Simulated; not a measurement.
# SnO2: biaxial against axial strain

Aim: for SnO2, strain the cell in the xy plane and along z independently.

Program: an electronic-structure code. Level of theory: DFT LDA, scalar-relativistic, plane waves, PAW. These are calculated values, not measurements.

### Step 1. The structure to begin with

The structure is trigonal, space group R-3m (No. 166). Conventional cell: a = 3.234 Å, b = 3.234 Å, c = 14.402 Å, α = 90.00°, β = 90.00°, γ = 120.00°. Sn (site symmetry -3m) has 6 O at 2.13 Å as nearest neighbours. O (site symmetry 3m) has 3 Sn at 2.13 Å as nearest neighbours.

Coordinates:

```
CELL_PARAMETERS angstrom
1.61709 0.93363 4.80059
-1.61709 0.93363 4.80059
0.00000 -1.86726 4.80059
ATOMIC_POSITIONS crystal
Sn 0.50000 0.50000 0.50000
O 0.23717 0.23717 0.23717
O 0.76283 0.76283 0.76283
```

It goes back to an entry of the Materials Project, which need not be the stable form.

The cell is taken as given, not relaxed at this level.

### Step 2. Zero of energy

The reference gives a free energy of -6989.4754 eV, pressure -9.14 GPa, largest force 0.676 eV/Å and gap on the mesh 1.77 eV. It was computed beforehand with the settings of the runs below.

### Step 3. The scan: biaxial against axial strain

The cell is strained by p along both x and y and by q along z, with fractional coordinates fixed.

### Step 4. p = -0.080, q = -0.080

Contents of input.yaml:

```yaml
crystal:
  lattice:
    - [1.4877256292, 0.8589387925, 4.4165451773]
    - [-1.4877256292, 0.8589387925, 4.4165451773]
    - [0.0, -1.717877585, 4.4165451773]
  atoms:
    - { symbol: Sn, position: [0.5, 0.5, 0.5] }
    - { symbol: O, position: [0.23717, 0.23717, 0.23717] }
    - { symbol: O, position: [0.76283, 0.76283, 0.76283] }
basis:
  ecutwfc: 420
kpoints:
  mp_grid: { grid: [12, 12, 12] }
hamiltonian:
  xc: lda
scf:
  occupations: { method: gaussian, width: 0.05 }
output:
  forces: true
  stress: true
  eigenvalues: true
```

Started as:

```sh
$ dft run input.yaml --threads 1 --pin off --max-ram 2560MiB --backend cpu --events-out ev --progress --plain --runs-dir out
```

Log, shortened:

```text
Warning: RAYON_NUM_THREADS=1 ignored (pool sized by the plan → 1); use --threads N
[...]
Pseudopotentials: kind: paw
Pseudopotential: Sn, paw, valence charge 14, recommended cutoff 420 eV (normal), Sn.paw
Pseudopotential: O, paw, valence charge 6, recommended cutoff 420 eV (normal), O.paw
Functional definition: SPW92
[...]
Crystal: 3 atoms, lattice volume = 33.862 Å³
Basis set: ecut = 420 eV, 651 PW (Γ), FFT grids on a1−a3, a2−a3, a3
Bands: 17, of which v1, the nominal top of the filled ones, is band 13 counted from 1 (12 counted from 0)
Symmetry: 12 space group operations
Space group: R-3m (ITA 166), of the structure as read, at distance tolerance 3.2e-5 Å
k-points: 189 of 1728
[...]
SCF converged after 6 iterations
Free energy (F): -6988.662986 eV
[...]
E sigma→0 (E₀):  -6988.662986 eV
Fermi energy:    11.139154 eV
[...]
--- Forces (eV/Å), atoms counted from 1 ---
  atom   1  Sn     0.00000000     0.00000000    -0.00000000
  atom   2  O     -0.00000000    -0.00000000     3.10836743
  atom   3  O      0.00000000     0.00000000    -3.10836743
[...]
--- Stress (GPa, compression-positive) ---
       60.010813       0.000000       0.000000
        0.000000      60.010813       0.000000
        0.000000       0.000000      26.786718
  P = ⅓ Tr σ = 48.9361 GPa (489.361 kbar)
--- Band table (eV; the first three rows and the last of 189) ---
  k-point 0: bands = ["-11.5613", "-10.3800", "-10.3800", "-9.7848", "-9.7848", "-9.2362", "-7.3708", "5.0716", "7.6188", "7.6188", "8.5031", "8.5031", "8.7643", "13.0058", "16.0700", "22.4035", "22.4035"]
[...]
```

Wall time 15 s (1 thread of Intel Xeon at 2.50GHz (Skylake/Cascade Lake), shared host); peak memory 0.39 GiB.

### Step 5. At p = -0.080, q = 0.000

Changes to input.yaml since step 4:

```diff
@@ -2,5 +2,5 @@
   lattice:
-    - [1.4877256292, 0.8589387925, 4.4165451773]
-    - [-1.4877256292, 0.8589387925, 4.4165451773]
-    - [0.0, -1.717877585, 4.4165451773]
+    - [1.4877256292, 0.8589387925, 4.800592584]
+    - [-1.4877256292, 0.8589387925, 4.800592584]
+    - [0.0, -1.717877585, 4.800592584]
   atoms:
```

Started as:

```sh
$ dft run input.yaml --threads 1 --pin off --max-ram 2560MiB --backend cpu --events-out ev --progress --plain --runs-dir out
```

Log, shortened:

```text
Warning: RAYON_NUM_THREADS=1 ignored (pool sized by the plan → 1); use --threads N
[...]
[... 4 set-up lines as earlier in the session ...]
[...]
Crystal: 3 atoms, lattice volume = 36.807 Å³
Basis set: ecut = 420 eV, 695 PW (Γ), FFT grids on a1−a3, a2−a3, a3
[...]
  atom   3  O      0.00000000     0.00000000    -1.42223390
[...]
--- Stress (GPa, compression-positive) ---
       40.243939       0.000000       0.000000
        0.000000      40.243939      -0.000000
        0.000000      -0.000000      11.113091
  P = ⅓ Tr σ = 30.5337 GPa (305.337 kbar)
--- Band table (eV; the first three rows and the last of 189) ---
  k-point 0: bands = ["-12.5439", "-11.8385", "-11.8385", "-11.3257", "-11.3257", "-10.7132", "-8.8496", "3.4642", "6.4122", "6.4122", "7.2228", "7.2228", "7.2664", "11.2259", "14.4339", "20.1716", "20.9728"]
[...]
```

It took 15 s on 1 thread of Intel Xeon at 2.50GHz (Skylake/Cascade Lake), shared host; peak memory 0.39 GiB.

### Step 6. At p = -0.080, q = 0.080

Changes to input.yaml since step 5:

```diff
@@ -2,5 +2,5 @@
   lattice:
-    - [1.4877256292, 0.8589387925, 4.800592584]
-    - [-1.4877256292, 0.8589387925, 4.800592584]
-    - [0.0, -1.717877585, 4.800592584]
+    - [1.4877256292, 0.8589387925, 5.1846399907]
+    - [-1.4877256292, 0.8589387925, 5.1846399907]
+    - [0.0, -1.717877585, 5.1846399907]
   atoms:
```

Started as:

```sh
$ dft run input.yaml --threads 1 --pin off --max-ram 2560MiB --backend cpu --events-out ev --progress --plain --runs-dir out
```

Log, shortened:

```text
[...]
SCF converged after 6 iterations
Free energy (F): -6989.084911 eV
[...]
E sigma→0 (E₀):  -6989.084911 eV
Fermi energy:    8.033980 eV
[...]
--- Forces (eV/Å), atoms counted from 1 ---
  atom   1  Sn    -0.00000000     0.00000000    -0.00000000
  atom   2  O      0.00000000    -0.00000000    -0.11059802
  atom   3  O      0.00000000     0.00000000     0.11059802
[...]
--- Stress (GPa, compression-positive) ---
       26.718225       0.000000       0.000000
        0.000000      26.718225      -0.000000
        0.000000      -0.000000      -2.348874
  P = ⅓ Tr σ = 17.0292 GPa (170.292 kbar)
--- Band table (eV; the first three rows and the last of 189) ---
  k-point 0: bands = ["-13.4489", "-13.1270", "-13.1270", "-12.6644", "-12.6644", "-11.9090", "-10.0564", "1.9564", "5.4338", "5.4338", "5.9418", "6.1448", "6.1448", "9.6807", "13.0215", "18.0924", "19.7045"]
[...]
```

Run time: 14 s. Hardware: 1 thread of Intel Xeon at 2.50GHz (Skylake/Cascade Lake), shared host; peak memory 0.4 GiB.

### Step 7. Point p = 0.000, q = -0.080

Changes to input.yaml since step 6:

```diff
@@ -2,5 +2,5 @@
   lattice:
-    - [1.4877256292, 0.8589387925, 5.1846399907]
-    - [-1.4877256292, 0.8589387925, 5.1846399907]
-    - [0.0, -1.717877585, 5.1846399907]
+    - [1.6170930752, 0.9336291223, 4.4165451773]
+    - [-1.6170930752, 0.9336291223, 4.4165451773]
+    - [0.0, -1.8672582446, 4.4165451773]
   atoms:
```

Started as:

```sh
$ dft run input.yaml --threads 1 --pin off --max-ram 2560MiB --backend cpu --events-out ev --progress --plain --runs-dir out
```

Log, shortened:

```text
[...]
SCF converged after 6 iterations
Free energy (F): -6989.555702 eV
[...]
E sigma→0 (E₀):  -6989.555702 eV
Fermi energy:    7.888795 eV
[...]
--- Forces (eV/Å), atoms counted from 1 ---
  atom   1  Sn     0.00000000    -0.00000000     0.00000000
  atom   2  O      0.00000000     0.00000000     0.38161647
  atom   3  O      0.00000000    -0.00000000    -0.38161647
[...]
--- Stress (GPa, compression-positive) ---
       -3.731240       0.000000       0.000000
        0.000000      -3.731240      -0.000000
        0.000000      -0.000000       0.096612
  P = ⅓ Tr σ = -2.4553 GPa (-24.553 kbar)
--- Band table (eV; the first three rows and the last of 189) ---
  k-point 0: bands = ["-13.0431", "-12.7191", "-12.7191", "-12.4805", "-12.4805", "-11.0029", "-8.8242", "3.2877", "5.4989", "5.4989", "5.8574", "5.8574", "6.8833", "8.7686", "12.6240", "17.7548", "17.7548"]
[...]
```

It took 15 s on 1 thread of Intel Xeon at 2.50GHz (Skylake/Cascade Lake), shared host; peak memory 0.4 GiB.

### Step 8. At p = 0.000, q = 0.080

Changes to input.yaml since step 7:

```diff
@@ -2,5 +2,5 @@
   lattice:
-    - [1.6170930752, 0.9336291223, 4.4165451773]
-    - [-1.6170930752, 0.9336291223, 4.4165451773]
-    - [0.0, -1.8672582446, 4.4165451773]
+    - [1.6170930752, 0.9336291223, 5.1846399907]
+    - [-1.6170930752, 0.9336291223, 5.1846399907]
+    - [0.0, -1.8672582446, 5.1846399907]
   atoms:
```

Started as:

```sh
$ dft run input.yaml --threads 1 --pin off --max-ram 2560MiB --backend cpu --events-out ev --progress --plain --runs-dir out
```

Log, shortened:

```text
Warning: RAYON_NUM_THREADS=1 ignored (pool sized by the plan → 1); use --threads N
[...]
[... 4 set-up lines as earlier in the session ...]
[...]
Crystal: 3 atoms, lattice volume = 46.966 Å³
Basis set: ecut = 420 eV, 923 PW (Γ), FFT grids on a1−a3, a2−a3, a3
[...]
  atom   3  O      0.00000000    -0.00000000     1.65148143
[...]
--- Stress (GPa, compression-positive) ---
      -13.470193       0.000000       0.000000
        0.000000     -13.470193       0.000000
        0.000000       0.000000     -14.047690
  P = ⅓ Tr σ = -13.6627 GPa (-136.627 kbar)
--- Band table (eV; the first three rows and the last of 189) ---
  k-point 0: bands = ["-15.1891", "-15.1131", "-15.1131", "-14.9281", "-14.9281", "-12.8242", "-11.1828", "0.3902", "3.5346", "3.5346", "3.9197", "3.9197", "4.4372", "6.3781", "9.9853", "15.2561", "15.3212"]
[...]
```

Wall time 17 s (1 thread of Intel Xeon at 2.50GHz (Skylake/Cascade Lake), shared host); peak memory 0.42 GiB.

### Step 9. Point p = 0.080, q = -0.080

Changes to input.yaml since step 8:

```diff
@@ -2,5 +2,5 @@
   lattice:
-    - [1.6170930752, 0.9336291223, 5.1846399907]
-    - [-1.6170930752, 0.9336291223, 5.1846399907]
-    - [0.0, -1.8672582446, 5.1846399907]
+    - [1.7464605212, 1.0083194521, 4.4165451773]
+    - [-1.7464605212, 1.0083194521, 4.4165451773]
+    - [0.0, -2.0166389041, 4.4165451773]
   atoms:
```

Started as:

```sh
$ dft run input.yaml --threads 1 --pin off --max-ram 2560MiB --backend cpu --events-out ev --progress --plain --runs-dir out
```

Log, shortened:

```text
[...]
SCF converged after 6 iterations
Free energy (F): -6988.776404 eV
[...]
E sigma→0 (E₀):  -6988.776404 eV
Entropy (-TS):   -0.000000 eV (-0.000 meV/atom)
Fermi energy:    5.429453 eV
[...]
--- Forces (eV/Å), atoms counted from 1 ---
  atom   1  Sn     0.00000000     0.00000000     0.00000000
  atom   2  O      0.00000000    -0.00000000    -0.76403981
  atom   3  O      0.00000000     0.00000000     0.76403981
[...]
--- Stress (GPa, compression-positive) ---
      -29.107177       0.000000       0.000000
        0.000000     -29.107177       0.000000
        0.000000       0.000000      -9.561940
  P = ⅓ Tr σ = -22.5921 GPa (-225.921 kbar)
--- Band table (eV; the first three rows and the last of 189) ---
  k-point 0: bands = ["-14.9307", "-14.7705", "-14.7705", "-14.6956", "-14.6956", "-11.9494", "-10.1304", "1.7358", "3.8312", "3.8312", "3.9024", "3.9024", "5.2616", "5.5389", "9.9307", "14.1217", "14.1217"]
[...]
```

It took 19 s on 1 thread of Intel Xeon at 2.50GHz (Skylake/Cascade Lake), shared host; peak memory 0.42 GiB.

### Step 10. At p = 0.080, q = 0.000

Changes to input.yaml since step 9:

```diff
@@ -2,5 +2,5 @@
   lattice:
-    - [1.7464605212, 1.0083194521, 4.4165451773]
-    - [-1.7464605212, 1.0083194521, 4.4165451773]
-    - [0.0, -2.0166389041, 4.4165451773]
+    - [1.7464605212, 1.0083194521, 4.800592584]
+    - [-1.7464605212, 1.0083194521, 4.800592584]
+    - [0.0, -2.0166389041, 4.800592584]
   atoms:
```

Started as:

```sh
$ dft run input.yaml --threads 1 --pin off --max-ram 2560MiB --backend cpu --events-out ev --progress --plain --runs-dir out
```

Log, shortened:

```text
[...]
SCF converged after 6 iterations
Free energy (F): -6988.496058 eV
[...]
E sigma→0 (E₀):  -6988.496058 eV
Fermi energy:    4.413869 eV
[...]
--- Forces (eV/Å), atoms counted from 1 ---
  atom   1  Sn     0.00000000     0.00000000    -0.00000000
  atom   2  O     -0.00000000    -0.00000000    -1.47910585
  atom   3  O      0.00000000     0.00000000     1.47910585
[...]
--- Stress (GPa, compression-positive) ---
      -29.612552       0.000000       0.000000
        0.000000     -29.612552       0.000000
        0.000000       0.000000     -12.614980
  P = ⅓ Tr σ = -23.9467 GPa (-239.467 kbar)
--- Band table (eV; the first three rows and the last of 189) ---
  k-point 0: bands = ["-15.9948", "-15.8744", "-15.8744", "-15.8187", "-15.8187", "-12.7518", "-11.2491", "0.3095", "2.8705", "2.8705", "3.0244", "3.0244", "4.1420", "4.6363", "8.6990", "12.9745", "12.9745"]
[...]
```

Wall time 19 s (1 thread of Intel Xeon at 2.50GHz (Skylake/Cascade Lake), shared host); peak memory 0.42 GiB.

### Step 11. p = 0.080, q = 0.080

Changes to input.yaml since step 10:

```diff
@@ -2,5 +2,5 @@
   lattice:
-    - [1.7464605212, 1.0083194521, 4.800592584]
-    - [-1.7464605212, 1.0083194521, 4.800592584]
-    - [0.0, -2.0166389041, 4.800592584]
+    - [1.7464605212, 1.0083194521, 5.1846399907]
+    - [-1.7464605212, 1.0083194521, 5.1846399907]
+    - [0.0, -2.0166389041, 5.1846399907]
   atoms:
@@ -21 +21,5 @@
   eigenvalues: true
+  write_density: true
+  write_potential: true
+  elf: true
+  volumetric_format: npy
```

Started as:

```sh
$ dft run input.yaml --threads 1 --pin off --max-ram 2560MiB --backend cpu --events-out ev --progress --plain --runs-dir out
```

Log, shortened:

```text
[...]
SCF converged after 6 iterations
Free energy (F): -6988.136952 eV
[...]
E sigma→0 (E₀):  -6988.136952 eV
Fermi energy:    3.523605 eV
[...]
--- Forces (eV/Å), atoms counted from 1 ---
  atom   1  Sn     0.00000000     0.00000000     0.00000000
  atom   2  O      0.00000000    -0.00000000    -2.14032295
  atom   3  O      0.00000000     0.00000000     2.14032295
[...]
--- Stress (GPa, compression-positive) ---
      -28.809488       0.000000       0.000000
        0.000000     -28.809488       0.000000
        0.000000       0.000000     -15.745626
  P = ⅓ Tr σ = -24.4549 GPa (-244.549 kbar)
--- Band table (eV; the first three rows and the last of 189) ---
  k-point 0: bands = ["-16.9263", "-16.8375", "-16.8375", "-16.7952", "-16.7952", "-13.4324", "-12.1877", "-0.9686", "2.0772", "2.0772", "2.2707", "2.2707", "3.1509", "3.8609", "7.6275", "11.9454", "11.9454"]
[...]
```

It took 25 s on 1 thread of Intel Xeon at 2.50GHz (Skylake/Cascade Lake), shared host; peak memory 0.44 GiB.

The maps below are laid out on this run's own conventional cell (a, b, c = 3.493, 3.493, 15.554 Å).

Density in a lattice plane of the grid's cell (edges 3.49 and 15.55 Å, at 0.000 of the third edge), which holds Sn and O.

Ten even steps from ' ' (0.00 e/Å³) to '@' (16.81 e/Å³):
```
            
            
            
..          
==..      ..
            
            
            
            
@@::      ::
            
            
            
            
==..      ..
..          
            
            
            
            
```
Columns run along the first of these edges and rows up along the second, over one cell in 6 and 20 even steps from the bottom left corner. Atoms in the plane (fractional): Sn at (0.00, 0.50), O at (1.00, 0.24), O at (0.00, 0.76).

ELF in the same plane.

Ten even steps from '0' (0.00) to '9' (0.82):
```
002420
004640
112221
982228
694049
970007
000000
113531
333433
012121
333433
113531
000000
970007
694049
982228
112221
004640
002420
000000
```
Columns run along the first of these edges and rows up along the second, over one cell in 6 and 20 even steps from the bottom left corner. Atoms in the plane (fractional): Sn at (0.00, 0.50), O at (1.00, 0.24), O at (0.00, 0.76).

Both are smooth fields of the valence electrons: close to the nuclei they are not physical.

Outside the cores ELF peaks at 0.88 beside O, off the lines to its neighbours, 0.6 Å from O; 0.82 in the shell around O, 0.6 Å from O.

### Step 12. Point p = -0.080, q = -0.040

Contents of input.yaml:

```yaml
crystal:
  lattice:
    - [1.4877256292, 0.8589387925, 4.6085688806]
    - [-1.4877256292, 0.8589387925, 4.6085688806]
    - [0.0, -1.717877585, 4.6085688806]
  atoms:
    - { symbol: Sn, position: [0.5, 0.5, 0.5] }
    - { symbol: O, position: [0.23717, 0.23717, 0.23717] }
    - { symbol: O, position: [0.76283, 0.76283, 0.76283] }
basis:
  ecutwfc: 420
kpoints:
  mp_grid: { grid: [12, 12, 12] }
hamiltonian:
  xc: lda
scf:
  occupations: { method: gaussian, width: 0.05 }
output:
  forces: true
  stress: true
  eigenvalues: true
```

Started as:

```sh
$ dft run input.yaml --threads 1 --pin off --max-ram 2560MiB --backend cpu --events-out ev --progress --plain --runs-dir out
```

Log, shortened:

```text
[...]
SCF converged after 6 iterations
Free energy (F): -6988.871164 eV
[...]
E sigma→0 (E₀):  -6988.871164 eV
Fermi energy:    10.276859 eV
[...]
--- Forces (eV/Å), atoms counted from 1 ---
  atom   1  Sn    -0.00000000     0.00000000     0.00000000
  atom   2  O      0.00000000    -0.00000000     2.24873782
  atom   3  O     -0.00000000     0.00000000    -2.24873782
[...]
--- Stress (GPa, compression-positive) ---
       49.204004       0.000000       0.000000
       -0.000000      49.204004      -0.000000
        0.000000      -0.000000      18.631948
  P = ⅓ Tr σ = 39.0133 GPa (390.133 kbar)
--- Band table (eV; the first three rows and the last of 189) ---
  k-point 0: bands = ["-12.0678", "-11.1328", "-11.1328", "-10.5830", "-10.5830", "-10.0083", "-8.1483", "4.2522", "6.9828", "6.9828", "7.8352", "7.8352", "7.9907", "12.0824", "15.2237", "21.3863", "21.6669"]
[...]
```

It took 14 s on 1 thread of Intel Xeon at 2.50GHz (Skylake/Cascade Lake), shared host; peak memory 0.39 GiB.

### Step 13. p = -0.080, q = 0.040

Changes to input.yaml since step 12:

```diff
@@ -2,5 +2,5 @@
   lattice:
-    - [1.4877256292, 0.8589387925, 4.6085688806]
-    - [-1.4877256292, 0.8589387925, 4.6085688806]
-    - [0.0, -1.717877585, 4.6085688806]
+    - [1.4877256292, 0.8589387925, 4.9926162874]
+    - [-1.4877256292, 0.8589387925, 4.9926162874]
+    - [0.0, -1.717877585, 4.9926162874]
   atoms:
@@ -21 +21,5 @@
   eigenvalues: true
+  write_density: true
+  write_potential: true
+  elf: true
+  volumetric_format: npy
```

Started as:

```sh
$ dft run input.yaml --threads 1 --pin off --max-ram 2560MiB --backend cpu --events-out ev --progress --plain --runs-dir out
```

Log:

```text
[... 32 lines left out ...]
SCF 1 converged in 6 iterations: F = -6989.077052 eV  dr2 = 2.26e-8
SCF converged after 6 iterations
Free energy (F): -6989.077052 eV
Harris-Foulkes:  -6989.077052 eV  (|F-HF|=2.34e-9)
Internal energy: -6989.077052 eV  (E = F + TS)
E sigma→0 (E₀):  -6989.077052 eV
Fermi energy:    8.730457 eV
--- Per-component energies (eV) ---
  E_band       = -106.600828
  E_kinetic    = 546.725402
  E_local      = -2085.301719  (includes V_loc(G=0)·N_el)
  E_nonlocal   = 75.893082
  E_hartree    = 1044.098580
  E_xc         = -523.520270
  E_vxc        = -285.290963  (∫ρ·V_xc dr)
  E_paw        = -4301.103475  (= ΣΔE_a)
  E_vpaw       = -446.831744  (= ΣTr[D̂ρ^β])
  E_aug_tail   = 0.004980  (compensation charges beyond the density's cutoff)
  E_ewald      = -1746.492373
  E_core_change = 0.618741  (= ΣΔE_core)
  E_smearing   = -0.000000  (= −TS)
  E_closure    = -0.000000  (closes the sum)
  Σ components = -6989.077052   (vs F -6989.077052, Δ=0.00e0)
--- Forces (eV/Å), atoms counted from 1 ---
  atom   1  Sn     0.00000000     0.00000000     0.00000000
  atom   2  O     -0.00000000    -0.00000000     0.63430341
  atom   3  O      0.00000000     0.00000000    -0.63430341
  max |Σ_I F_I| component: 6.52e-29 eV/Å
--- Stress (GPa, compression-positive) ---
       32.830253       0.000000       0.000000
        0.000000      32.830253      -0.000000
        0.000000      -0.000000       4.140124
  P = ⅓ Tr σ = 23.2669 GPa (232.669 kbar)
--- Band table (eV; the first three rows and the last of 189) ---
  k-point 0: bands = ["-13.0007", "-12.5018", "-12.5018", "-12.0180", "-12.0180", "-11.3479", "-9.4830", "2.7006", "5.8991", "5.8991", "6.5855", "6.6614", "6.6614", "10.4277", "13.7005", "19.0791", "20.3198"]
  k-point 1: bands = ["-12.9278", "-12.6004", "-12.4692", "-12.0803", "-12.0233", "-11.3098", "-9.2631", "2.6686", "5.4578", "5.7622", "6.2669", "6.6678", "6.7222", "10.8834", "14.0888", "18.7641", "19.9921"]
  k-point 2: bands = ["-12.9682", "-12.6335", "-12.3819", "-12.1719", "-12.0342", "-11.1796", "-8.7440", "2.4908", "4.5835", "5.4069", "5.6242", "6.6803", "6.7519", "11.8928", "15.0047", "17.8723", "19.6149"]
  k-point 188: bands = ["-12.9902", "-12.5018", "-12.5018", "-12.0179", "-12.0179", "-11.2872", "-9.5984", "3.2628", "5.5002", "5.8642", "5.8642", "6.6904", "6.6904", "11.5451", "13.6587", "18.4911", "20.4382"]
```

Wall time 21 s (1 thread of Intel Xeon at 2.50GHz (Skylake/Cascade Lake), shared host); peak memory 0.4 GiB.

Axes a, b and c in the maps are those of this run's conventional cell (a, b, c = 2.975, 2.975, 14.978 Å).

Density in a lattice plane of the grid's cell (edges 2.98 and 14.98 Å, at 0.000 of the third edge), which holds Sn and O.

Values in e/Å³, 12 rows by 6 columns:
```
 0.05  0.09  0.31  0.56  0.31  0.09
 0.37  0.34  0.52  0.89  0.52  0.33
 7.24  2.72  0.33  0.10  0.33  2.72
 0.04  0.03  0.02  0.02  0.02  0.03
 0.16  0.17  0.31  0.48  0.31  0.17
15.45  5.62  0.56  0.26  0.56  5.62
 0.16  0.17  0.31  0.48  0.31  0.17
 0.04  0.03  0.02  0.02  0.02  0.03
 7.24  2.72  0.33  0.10  0.33  2.72
 0.37  0.33  0.52  0.89  0.52  0.34
 0.05  0.09  0.31  0.56  0.31  0.09
 0.01  0.01  0.02  0.03  0.02  0.01
```
Columns run along the first of these edges and rows up along the second, over one cell in 6 and 12 even steps from the bottom left corner. Atoms in the plane (fractional): Sn at (0.00, 0.50), O at (0.00, 0.24), O at (0.00, 0.76).

ELF in the same plane.

Values, 12 rows by 6 columns:
```
0.02 0.10 0.49 0.69 0.49 0.10
0.39 0.24 0.19 0.22 0.19 0.23
0.51 0.81 0.50 0.07 0.50 0.81
0.11 0.04 0.01 0.02 0.01 0.04
0.11 0.14 0.49 0.68 0.49 0.14
0.00 0.06 0.19 0.13 0.19 0.06
0.11 0.14 0.49 0.68 0.49 0.14
0.11 0.04 0.01 0.02 0.01 0.04
0.51 0.81 0.50 0.07 0.50 0.81
0.39 0.23 0.19 0.22 0.19 0.24
0.02 0.10 0.49 0.69 0.49 0.10
0.00 0.00 0.01 0.01 0.01 0.00
```
Columns run along the first of these edges and rows up along the second, over one cell in 6 and 12 even steps from the bottom left corner. Atoms in the plane (fractional): Sn at (0.00, 0.50), O at (0.00, 0.24), O at (0.00, 0.76).

Both are smooth fields of the valence electrons: close to the nuclei they are not physical.

The highest ELF values outside the cores: 0.88 beside O, off the lines to its neighbours, 0.6 Å from O.

[end of part 1 of 3]
